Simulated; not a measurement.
# AsHO (triplet): PBE, BLYP, r2SCAN, B97M-V, PBE0, B3LYP over vertical spin and charge gaps, def2-QZVPP

Aim: run AsHO (triplet) with these functionals over vertical spin and charge gaps, and hold them against the top wave-function level at the same points.

Program: an electronic-structure code, Gaussian basis. Level of theory: def2-QZVPP, all electrons in the functionals. These are calculated values, not measurements.

To be run: PBE, BLYP, r2SCAN, B97M-V, PBE0, B3LYP, at charge 0, triplet; charge 0, singlet; charge 0, quintet; charge 1, doublet; charge 1, quartet.

10 further runs of the same task are left out: 10 set aside as unsound or not needed.

**1. What is computed**

The geometry is a PBE0/def2-TZVP stationary point (not a proven minimum). No spin-orbit coupling is included. The filled d shell of As may be among the frozen orbitals whatever the setting's name suggests; the logs give the count.

3 atoms, charge 0, spin multiplicity 3.

Atoms are counted from 1 here; the program's logs count them from 0.

Bond lengths: O1–As2 1.783 Å, O1–H3 0.962 Å. Angles: As2–O1–H3 112.3°.

No dispersion term is added; B97M-V holds VV10 nonlocal correlation. B3LYP takes the VWN-RPA correlation.

The geometry shown and the zero of energy belong to the point charge 0, triplet. The yardstick, RCCSD(T), and other wave-function levels (R restricted, U unrestricted, valence and pair active spaces) come from earlier runs.

**2. PBE, charge 0, triplet**

The input, in.yaml:

```yaml
crystal:
  periodic: [false, false, false]
  atoms:
    - {symbol: O, position_ang: [0.000000, 0.108243, 1.444740]}
    - {symbol: As, position_ang: [0.000000, -0.012952, -0.333665]}
    - {symbol: H, position_ang: [0.000000, -0.755462, 1.868932]}
basis:
  gaussian: {orbitals: "def2-QZVPP.json"}
magnetization: {spin_polarized: true, initial_magnetization: 2}
hamiltonian: {xc: {name: PBE}}
output: {orbitals: {seedname: orbitals}}
```

Run with:

```bash
> dft run in.yaml --threads 1 --pin off --events-out ev --progress --plain --max-ram 2393MiB
```

Output, cut to the lines that bear on the results:

```text
Functional definition: PBE
  name "PBE"
  cite "Perdew, Burke & Ernzerhof, Phys. Rev. Lett. 77, 3865 (1996) doi:10.1103/PhysRevLett.77.3865"
  parent pbe
[...]
731 factors; their error is unknown
[...]
mean field -62894.87031349 eV, -2311.3438523466 hartree, gradient 6.2e-5 eV, S^2 2.003061; 0 other end points of the search recorded, 0 dependent functions left out
reference -62894.87034629 eV, -2311.3438535519 hartree; 22, 20 occupied and 154, 156 virtual orbitals, 731 factors
Total energy: -62894.87034629 eV, -2311.3438535519 hartree
```

Run time: 3.9 s. Hardware: 1 thread of Arm Neoverse V1, shared host.

From the report: ⟨S²⟩ of the determinant 2.003 (pure triplet: 2.00).

**3. PBE, charge 0, singlet**

Changes to in.yaml since step 2:

```diff
@@ -8,3 +8,3 @@
   gaussian: {orbitals: "def2-QZVPP.json"}
-magnetization: {spin_polarized: true, initial_magnetization: 2}
+magnetization: {spin_polarized: true, initial_magnetization: 0}
 hamiltonian: {xc: {name: PBE}}
```

Same command.

Output, cut to the lines that bear on the results:

```text
Functional definition: PBE
  name "PBE"
  cite "Perdew, Burke & Ernzerhof, Phys. Rev. Lett. 77, 3865 (1996) doi:10.1103/PhysRevLett.77.3865"
  parent pbe
[...]
731 factors; their error is unknown
[...]
mean field -62894.61496636 eV, -2311.3344685125 hartree, gradient 4.9e-6 eV, S^2 0.956684; 11 other end points of the search recorded, 0 dependent functions left out
reference -62894.61499702 eV, -2311.3344696394 hartree; 21, 21 occupied and 155, 155 virtual orbitals, 731 factors
Total energy: -62894.61499702 eV, -2311.3344696394 hartree
```

Run time: 34 s. Hardware: 1 thread of Arm Neoverse V1, shared host; peak memory 0.37 GiB.

From the report: ⟨S²⟩ of the determinant 0.957 (pure singlet: 0.00). The determinant is far from a pure spin state, so its energy mixes those of several spin states (harmless only where they are near-degenerate, as at dissociation).

From charge 0, triplet: +0.255 eV.

**4. PBE, charge 0, quintet**

Changes to in.yaml since step 3:

```diff
@@ -8,3 +8,3 @@
   gaussian: {orbitals: "def2-QZVPP.json"}
-magnetization: {spin_polarized: true, initial_magnetization: 0}
+magnetization: {spin_polarized: true, initial_magnetization: 4}
 hamiltonian: {xc: {name: PBE}}
```

Same command.

Output, cut to the lines that bear on the results:

```text
Functional definition: PBE
  name "PBE"
  cite "Perdew, Burke & Ernzerhof, Phys. Rev. Lett. 77, 3865 (1996) doi:10.1103/PhysRevLett.77.3865"
  parent pbe
[...]
731 factors; their error is unknown
[...]
mean field -62888.31954652 eV, -2311.1031161006 hartree, gradient 4.6e-6 eV, S^2 6.002677; 6 other end points of the search recorded, 0 dependent functions left out
reference -62888.31958313 eV, -2311.1031174461 hartree; 23, 19 occupied and 153, 157 virtual orbitals, 731 factors
Total energy: -62888.31958313 eV, -2311.1031174461 hartree
```

Wall time 18 s (1 thread of Arm Neoverse V1, shared host); peak memory 0.29 GiB.

From the report: ⟨S²⟩ of the determinant 6.003 (pure quintet: 6.00).

From charge 0, triplet: +6.551 eV.

**5. PBE, charge 1, doublet**

Changes to in.yaml since step 4:

```diff
@@ -8,3 +8,4 @@
   gaussian: {orbitals: "def2-QZVPP.json"}
-magnetization: {spin_polarized: true, initial_magnetization: 4}
+total_charge: 1
+magnetization: {spin_polarized: true, initial_magnetization: 1}
 hamiltonian: {xc: {name: PBE}}
```

The command is unchanged.

Output, cut to the lines that bear on the results:

```text
Functional definition: PBE
  name "PBE"
  cite "Perdew, Burke & Ernzerhof, Phys. Rev. Lett. 77, 3865 (1996) doi:10.1103/PhysRevLett.77.3865"
  parent pbe
[...]
731 factors; their error is unknown
[...]
mean field -62886.41040729 eV, -2311.0329565279 hartree, gradient 1.8e-5 eV, S^2 0.754651; 4 other end points of the search recorded, 0 dependent functions left out
reference -62886.41043989 eV, -2311.0329577261 hartree; 21, 20 occupied and 155, 156 virtual orbitals, 731 factors
Total energy: -62886.41043989 eV, -2311.0329577261 hartree
```

It took 11 s on 1 thread of Arm Neoverse V1, shared host; peak memory 0.29 GiB.

From the report: ⟨S²⟩ of the determinant 0.755 (pure doublet: 0.75).

From charge 0, triplet: +8.460 eV.

**6. PBE, charge 1, quartet**

Changes to in.yaml since step 5:

```diff
@@ -9,3 +9,3 @@
 total_charge: 1
-magnetization: {spin_polarized: true, initial_magnetization: 1}
+magnetization: {spin_polarized: true, initial_magnetization: 3}
 hamiltonian: {xc: {name: PBE}}
```

The command is unchanged.

Output, cut to the lines that bear on the results:

```text
Functional definition: PBE
  name "PBE"
  cite "Perdew, Burke & Ernzerhof, Phys. Rev. Lett. 77, 3865 (1996) doi:10.1103/PhysRevLett.77.3865"
  parent pbe
[...]
731 factors; their error is unknown
[...]
mean field -62882.48129037 eV, -2310.8885641444 hartree, gradient 8.8e-6 eV, S^2 3.753227; 7 other end points of the search recorded, 0 dependent functions left out
reference -62882.48132524 eV, -2310.8885654259 hartree; 22, 19 occupied and 154, 157 virtual orbitals, 731 factors
Total energy: -62882.48132524 eV, -2310.8885654259 hartree
```

It took 27 s on 1 thread of Arm Neoverse V1, shared host; peak memory 0.33 GiB.

From the report: ⟨S²⟩ of the determinant 3.753 (pure quartet: 3.75).

From charge 0, triplet: +12.389 eV.

**7. BLYP, charge 0, triplet**

Changes to in.yaml since step 6:

```diff
@@ -8,5 +8,3 @@
   gaussian: {orbitals: "def2-QZVPP.json"}
-total_charge: 1
-magnetization: {spin_polarized: true, initial_magnetization: 3}
-hamiltonian: {xc: {name: PBE}}
-output: {orbitals: {seedname: orbitals}}
+magnetization: {spin_polarized: true, initial_magnetization: 2}
+hamiltonian: {xc: {name: BLYP}}
```

Same command.

Output, cut to the lines that bear on the results:

```text
Functional definition: BLYP
  name "BLYP"
  cite "Becke, Phys. Rev. A 38, 3098 (1988) doi:10.1103/PhysRevA.38.3098"
  cite "Lee, Yang & Parr, Phys. Rev. B 37, 785 (1988) doi:10.1103/PhysRevB.37.785"
[...]
731 factors; their error is unknown
[...]
mean field -62907.31798293 eV, -2311.8012957609 hartree, gradient 1.5e-5 eV, S^2 2.002310; 0 other end points of the search recorded, 0 dependent functions left out
reference -62907.31822944 eV, -2311.8013048202 hartree; 22, 20 occupied and 154, 156 virtual orbitals, 731 factors
Total energy: -62907.31822944 eV, -2311.8013048202 hartree
```

Run time: 4.7 s. Hardware: 1 thread of Arm Neoverse V1, shared host.

From the report: ⟨S²⟩ of the determinant 2.002 (pure triplet: 2.00).

**8. BLYP, charge 0, singlet**

Changes to in.yaml since step 7:

```diff
@@ -8,3 +8,3 @@
   gaussian: {orbitals: "def2-QZVPP.json"}
-magnetization: {spin_polarized: true, initial_magnetization: 2}
+magnetization: {spin_polarized: true, initial_magnetization: 0}
 hamiltonian: {xc: {name: BLYP}}
```

The command is unchanged.

Output, cut to the lines that bear on the results:

```text
Functional definition: BLYP
  name "BLYP"
  cite "Becke, Phys. Rev. A 38, 3098 (1988) doi:10.1103/PhysRevA.38.3098"
  cite "Lee, Yang & Parr, Phys. Rev. B 37, 785 (1988) doi:10.1103/PhysRevB.37.785"
[...]
731 factors; their error is unknown
[...]
mean field -62907.13265499 eV, -2311.7944850848 hartree, gradient 8.5e-6 eV, S^2 0.947526; 11 other end points of the search recorded, 0 dependent functions left out
reference -62907.13289701 eV, -2311.7944939790 hartree; 21, 21 occupied and 155, 155 virtual orbitals, 731 factors
Total energy: -62907.13289701 eV, -2311.7944939790 hartree
```

It took 39 s on 1 thread of Arm Neoverse V1, shared host; peak memory 0.37 GiB.

From the report: ⟨S²⟩ of the determinant 0.948 (pure singlet: 0.00). The determinant is far from a pure spin state, so its energy mixes those of several spin states (harmless only where they are near-degenerate, as at dissociation).

From charge 0, triplet: +0.185 eV.

**9. BLYP, charge 0, quintet**

Changes to in.yaml since step 8:

```diff
@@ -8,3 +8,3 @@
   gaussian: {orbitals: "def2-QZVPP.json"}
-magnetization: {spin_polarized: true, initial_magnetization: 0}
+magnetization: {spin_polarized: true, initial_magnetization: 4}
 hamiltonian: {xc: {name: BLYP}}
```

The command is unchanged.

Output, cut to the lines that bear on the results:

```text
Functional definition: BLYP
  name "BLYP"
  cite "Becke, Phys. Rev. A 38, 3098 (1988) doi:10.1103/PhysRevA.38.3098"
  cite "Lee, Yang & Parr, Phys. Rev. B 37, 785 (1988) doi:10.1103/PhysRevB.37.785"
[...]
731 factors; their error is unknown
[...]
mean field -62900.57988035 eV, -2311.5536750585 hartree, gradient 4.9e-6 eV, S^2 6.002666; 5 other end points of the search recorded, 0 dependent functions left out
reference -62900.58013192 eV, -2311.5536843036 hartree; 23, 19 occupied and 153, 157 virtual orbitals, 731 factors
Total energy: -62900.58013192 eV, -2311.5536843036 hartree
```

Wall time 19 s (1 thread of Arm Neoverse V1, shared host); peak memory 0.33 GiB.

From the report: ⟨S²⟩ of the determinant 6.003 (pure quintet: 6.00).

From charge 0, triplet: +6.738 eV.

**10. BLYP, charge 1, doublet**

Changes to in.yaml since step 9:

```diff
@@ -8,3 +8,4 @@
   gaussian: {orbitals: "def2-QZVPP.json"}
-magnetization: {spin_polarized: true, initial_magnetization: 4}
+total_charge: 1
+magnetization: {spin_polarized: true, initial_magnetization: 1}
 hamiltonian: {xc: {name: BLYP}}
```

The command is unchanged.

Output, cut to the lines that bear on the results:

```text
Functional definition: BLYP
  name "BLYP"
  cite "Becke, Phys. Rev. A 38, 3098 (1988) doi:10.1103/PhysRevA.38.3098"
  cite "Lee, Yang & Parr, Phys. Rev. B 37, 785 (1988) doi:10.1103/PhysRevB.37.785"
[...]
731 factors; their error is unknown
[...]
mean field -62899.04468346 eV, -2311.4972576134 hartree, gradient 1.4e-5 eV, S^2 0.752908; 4 other end points of the search recorded, 0 dependent functions left out
reference -62899.04492529 eV, -2311.4972665006 hartree; 21, 20 occupied and 155, 156 virtual orbitals, 731 factors
Total energy: -62899.04492529 eV, -2311.4972665006 hartree
```

Wall time 12 s (1 thread of Arm Neoverse V1, shared host); peak memory 0.29 GiB.

From the report: ⟨S²⟩ of the determinant 0.753 (pure doublet: 0.75).

From charge 0, triplet: +8.273 eV.

**11. BLYP, charge 1, quartet**

Changes to in.yaml since step 10:

```diff
@@ -9,3 +9,3 @@
 total_charge: 1
-magnetization: {spin_polarized: true, initial_magnetization: 1}
+magnetization: {spin_polarized: true, initial_magnetization: 3}
 hamiltonian: {xc: {name: BLYP}}
```

Launched as before.

Output, cut to the lines that bear on the results:

```text
Functional definition: BLYP
  name "BLYP"
  cite "Becke, Phys. Rev. A 38, 3098 (1988) doi:10.1103/PhysRevA.38.3098"
  cite "Lee, Yang & Parr, Phys. Rev. B 37, 785 (1988) doi:10.1103/PhysRevB.37.785"
[...]
731 factors; their error is unknown
[...]
mean field -62894.97613176 eV, -2311.3477410963 hartree, gradient 4.0e-6 eV, S^2 3.752770; 8 other end points of the search recorded, 0 dependent functions left out
reference -62894.97637236 eV, -2311.3477499379 hartree; 22, 19 occupied and 154, 157 virtual orbitals, 731 factors
Total energy: -62894.97637236 eV, -2311.3477499379 hartree
```

Run time: 24 s. Hardware: 1 thread of Arm Neoverse V1, shared host; peak memory 0.33 GiB.

From the report: ⟨S²⟩ of the determinant 3.753 (pure quartet: 3.75).

From charge 0, triplet: +12.342 eV.

**12. r2SCAN, charge 0, triplet**

Changes to in.yaml since step 11:

```diff
@@ -8,4 +8,3 @@
   gaussian: {orbitals: "def2-QZVPP.json"}
-total_charge: 1
-magnetization: {spin_polarized: true, initial_magnetization: 3}
-hamiltonian: {xc: {name: BLYP}}
+magnetization: {spin_polarized: true, initial_magnetization: 2}
+hamiltonian: {xc: {name: r2SCAN}}
```

Same command.

Output, cut to the lines that bear on the results:

```text
Functional definition: r2SCAN
  name "r2SCAN"
  cite "Furness, Kaplan, Ning, Perdew & Sun, J. Phys. Chem. Lett. 11, 8208 (2020) doi:10.1021/acs.jpclett.0c02405"
  cite "Furness, Kaplan, Ning, Perdew & Sun, J. Phys. Chem. Lett. 11, 9248 (2020) doi:10.1021/acs.jpclett.0c03077"
  parent r2scan
[...]
731 factors; their error is unknown
[...]
mean field -62904.76881141 eV, -2311.7076154357 hartree, gradient 3.7e-5 eV, S^2 2.008110; 0 other end points of the search recorded, 0 dependent functions left out
reference -62904.76882318 eV, -2311.7076158682 hartree; 22, 20 occupied and 154, 156 virtual orbitals, 731 factors
Total energy: -62904.76882318 eV, -2311.7076158682 hartree
```

Wall time 8 s (1 thread of Arm Neoverse V1, shared host).

From the report: ⟨S²⟩ of the determinant 2.008 (pure triplet: 2.00).

**13. r2SCAN, charge 0, singlet**

Changes to in.yaml since step 12:

```diff
@@ -8,3 +8,3 @@
   gaussian: {orbitals: "def2-QZVPP.json"}
-magnetization: {spin_polarized: true, initial_magnetization: 2}
+magnetization: {spin_polarized: true, initial_magnetization: 0}
 hamiltonian: {xc: {name: r2SCAN}}
```

The command is unchanged.

Output, cut to the lines that bear on the results:

```text
Functional definition: r2SCAN
  name "r2SCAN"
  cite "Furness, Kaplan, Ning, Perdew & Sun, J. Phys. Chem. Lett. 11, 8208 (2020) doi:10.1021/acs.jpclett.0c02405"
  cite "Furness, Kaplan, Ning, Perdew & Sun, J. Phys. Chem. Lett. 11, 9248 (2020) doi:10.1021/acs.jpclett.0c03077"
  parent r2scan
[...]
731 factors; their error is unknown
[...]
mean field -62904.49873249 eV, -2311.6976902182 hartree, gradient 7.5e-6 eV, S^2 0.983189; 8 other end points of the search recorded, 0 dependent functions left out
reference -62904.49874414 eV, -2311.6976906464 hartree; 21, 21 occupied and 155, 155 virtual orbitals, 731 factors
Total energy: -62904.49874414 eV, -2311.6976906464 hartree
```

Wall time 70 s (1 thread of Arm Neoverse V1, shared host); peak memory 0.39 GiB.

From the report: ⟨S²⟩ of the determinant 0.983 (pure singlet: 0.00). The determinant is far from a pure spin state, so its energy mixes those of several spin states (harmless only where they are near-degenerate, as at dissociation).

From charge 0, triplet: +0.270 eV.

**14. r2SCAN, charge 0, quintet**

Changes to in.yaml since step 13:

```diff
@@ -8,3 +8,3 @@
   gaussian: {orbitals: "def2-QZVPP.json"}
-magnetization: {spin_polarized: true, initial_magnetization: 0}
+magnetization: {spin_polarized: true, initial_magnetization: 4}
 hamiltonian: {xc: {name: r2SCAN}}
```

Same command.

Output, cut to the lines that bear on the results:

```text
Functional definition: r2SCAN
  name "r2SCAN"
  cite "Furness, Kaplan, Ning, Perdew & Sun, J. Phys. Chem. Lett. 11, 8208 (2020) doi:10.1021/acs.jpclett.0c02405"
  cite "Furness, Kaplan, Ning, Perdew & Sun, J. Phys. Chem. Lett. 11, 9248 (2020) doi:10.1021/acs.jpclett.0c03077"
  parent r2scan
[...]
731 factors; their error is unknown
[...]
mean field -62898.27098633 eV, -2311.4688247684 hartree, gradient 1.2e-5 eV, S^2 6.005754; 4 other end points of the search recorded, 0 dependent functions left out
reference -62898.27099946 eV, -2311.4688252509 hartree; 23, 19 occupied and 153, 157 virtual orbitals, 731 factors
Total energy: -62898.27099946 eV, -2311.4688252509 hartree
```

It took 35 s on 1 thread of Arm Neoverse V1, shared host; peak memory 0.37 GiB.

From the report: ⟨S²⟩ of the determinant 6.006 (pure quintet: 6.00).

From charge 0, triplet: +6.498 eV.

**15. r2SCAN, charge 1, doublet**

Changes to in.yaml since step 14:

```diff
@@ -8,3 +8,4 @@
   gaussian: {orbitals: "def2-QZVPP.json"}
-magnetization: {spin_polarized: true, initial_magnetization: 4}
+total_charge: 1
+magnetization: {spin_polarized: true, initial_magnetization: 1}
 hamiltonian: {xc: {name: r2SCAN}}
```

Same command.

Output, cut to the lines that bear on the results:

```text
Functional definition: r2SCAN
  name "r2SCAN"
  cite "Furness, Kaplan, Ning, Perdew & Sun, J. Phys. Chem. Lett. 11, 8208 (2020) doi:10.1021/acs.jpclett.0c02405"
  cite "Furness, Kaplan, Ning, Perdew & Sun, J. Phys. Chem. Lett. 11, 9248 (2020) doi:10.1021/acs.jpclett.0c03077"
  parent r2scan
[...]
731 factors; their error is unknown
[...]
mean field -62896.06950463 eV, -2311.3879218080 hartree, gradient 2.0e-5 eV, S^2 0.757086; 4 other end points of the search recorded, 0 dependent functions left out
reference -62896.06951636 eV, -2311.3879222391 hartree; 21, 20 occupied and 155, 156 virtual orbitals, 731 factors
Total energy: -62896.06951636 eV, -2311.3879222391 hartree
```

Wall time 26 s (1 thread of Arm Neoverse V1, shared host); peak memory 0.33 GiB.

From the report: ⟨S²⟩ of the determinant 0.757 (pure doublet: 0.75).

From charge 0, triplet: +8.699 eV.

**16. r2SCAN, charge 1, quartet**

Changes to in.yaml since step 15:

```diff
@@ -9,3 +9,3 @@
 total_charge: 1
-magnetization: {spin_polarized: true, initial_magnetization: 1}
+magnetization: {spin_polarized: true, initial_magnetization: 3}
 hamiltonian: {xc: {name: r2SCAN}}
```

Same command.

Output, cut to the lines that bear on the results:

```text
Functional definition: r2SCAN
  name "r2SCAN"
  cite "Furness, Kaplan, Ning, Perdew & Sun, J. Phys. Chem. Lett. 11, 8208 (2020) doi:10.1021/acs.jpclett.0c02405"
  cite "Furness, Kaplan, Ning, Perdew & Sun, J. Phys. Chem. Lett. 11, 9248 (2020) doi:10.1021/acs.jpclett.0c03077"
  parent r2scan
[...]
731 factors; their error is unknown
[...]
mean field -62892.41445461 eV, -2311.2536011973 hartree, gradient 8.4e-6 eV, S^2 3.756004; 7 other end points of the search recorded, 0 dependent functions left out
reference -62892.41446723 eV, -2311.2536016610 hartree; 22, 19 occupied and 154, 157 virtual orbitals, 731 factors
Total energy: -62892.41446723 eV, -2311.2536016610 hartree
```

It took 69 s on 1 thread of Arm Neoverse V1, shared host; peak memory 0.36 GiB.

From the report: ⟨S²⟩ of the determinant 3.756 (pure quartet: 3.75).

From charge 0, triplet: +12.354 eV.

**17. B97M-V, charge 0, triplet**

Changes to in.yaml since step 16:

```diff
@@ -8,4 +8,3 @@
   gaussian: {orbitals: "def2-QZVPP.json"}
-total_charge: 1
-magnetization: {spin_polarized: true, initial_magnetization: 3}
-hamiltonian: {xc: {name: r2SCAN}}
+magnetization: {spin_polarized: true, initial_magnetization: 2}
+hamiltonian: {xc: {name: B97M-V}}
```

Launched as before.

Output, cut to the lines that bear on the results:

```text
Functional definition: B97M-V
  name "B97M-V"
  cite "Mardirossian & Head-Gordon, J. Chem. Phys. 142, 074111 (2015) doi:10.1063/1.4907719"
  cite "Becke, J. Chem. Phys. 107, 8554 (1997) doi:10.1063/1.475007"
  cite "Vydrov & Van Voorhis, J. Chem. Phys. 133, 244103 (2010) doi:10.1063/1.3521275"
  # Of w^i u^j: cxij and so on, Table III.
[...]
  gx(w, u) = cx00 + cx01*u + cx02*u^2 + (cx10 + cx11*u)*w
[...]
  gos(w, u) = cos00 + cos01*u + cos03*u^3 + cos10*w + cos32*w^3*u^2
[...]
      + integral(e_c_pw_mod_opposite_spin*gos(b97_w_opposite, b97_u_opposite)) + vv10(b, c)
731 factors; their error is unknown
[...]
mean field -62893.95534918 eV, -2311.3102280284 hartree, gradient 4.5e-5 eV, S^2 2.005595; 0 other end points of the search recorded, 0 dependent functions left out
reference -62893.95539509 eV, -2311.3102297156 hartree; 22, 20 occupied and 154, 156 virtual orbitals, 731 factors
Total energy: -62893.95539509 eV, -2311.3102297156 hartree
```

Wall time 18 s (1 thread of Arm Neoverse V1, shared host); peak memory 0.27 GiB.

From the report: ⟨S²⟩ of the determinant 2.006 (pure triplet: 2.00).

**18. B97M-V, charge 0, singlet**

Changes to in.yaml since step 17:

```diff
@@ -8,3 +8,3 @@
   gaussian: {orbitals: "def2-QZVPP.json"}
-magnetization: {spin_polarized: true, initial_magnetization: 2}
+magnetization: {spin_polarized: true, initial_magnetization: 0}
 hamiltonian: {xc: {name: B97M-V}}
```

Same command.

Output, cut to the lines that bear on the results:

```text
Functional definition: B97M-V
  name "B97M-V"
  cite "Mardirossian & Head-Gordon, J. Chem. Phys. 142, 074111 (2015) doi:10.1063/1.4907719"
  cite "Becke, J. Chem. Phys. 107, 8554 (1997) doi:10.1063/1.475007"
  cite "Vydrov & Van Voorhis, J. Chem. Phys. 133, 244103 (2010) doi:10.1063/1.3521275"
  # Of w^i u^j: cxij and so on, Table III.
[...]
  gx(w, u) = cx00 + cx01*u + cx02*u^2 + (cx10 + cx11*u)*w
[...]
  gos(w, u) = cos00 + cos01*u + cos03*u^3 + cos10*w + cos32*w^3*u^2
[...]
      + integral(e_c_pw_mod_opposite_spin*gos(b97_w_opposite, b97_u_opposite)) + vv10(b, c)
731 factors; their error is unknown
[...]
mean field -62893.68507579 eV, -2311.3002956645 hartree, gradient 6.9e-6 eV, S^2 0.956402; 11 other end points of the search recorded, 0 dependent functions left out
reference -62893.68511944 eV, -2311.3002972685 hartree; 21, 21 occupied and 155, 155 virtual orbitals, 731 factors
Total energy: -62893.68511944 eV, -2311.3002972685 hartree
```

Run time: 2.3 min. Hardware: 1 thread of Arm Neoverse V1, shared host; peak memory 0.47 GiB.

From the report: ⟨S²⟩ of the determinant 0.956 (pure singlet: 0.00). The determinant is far from a pure spin state, so its energy mixes those of several spin states (harmless only where they are near-degenerate, as at dissociation).

From charge 0, triplet: +0.270 eV.

(Part 1 of 2 ends here.)
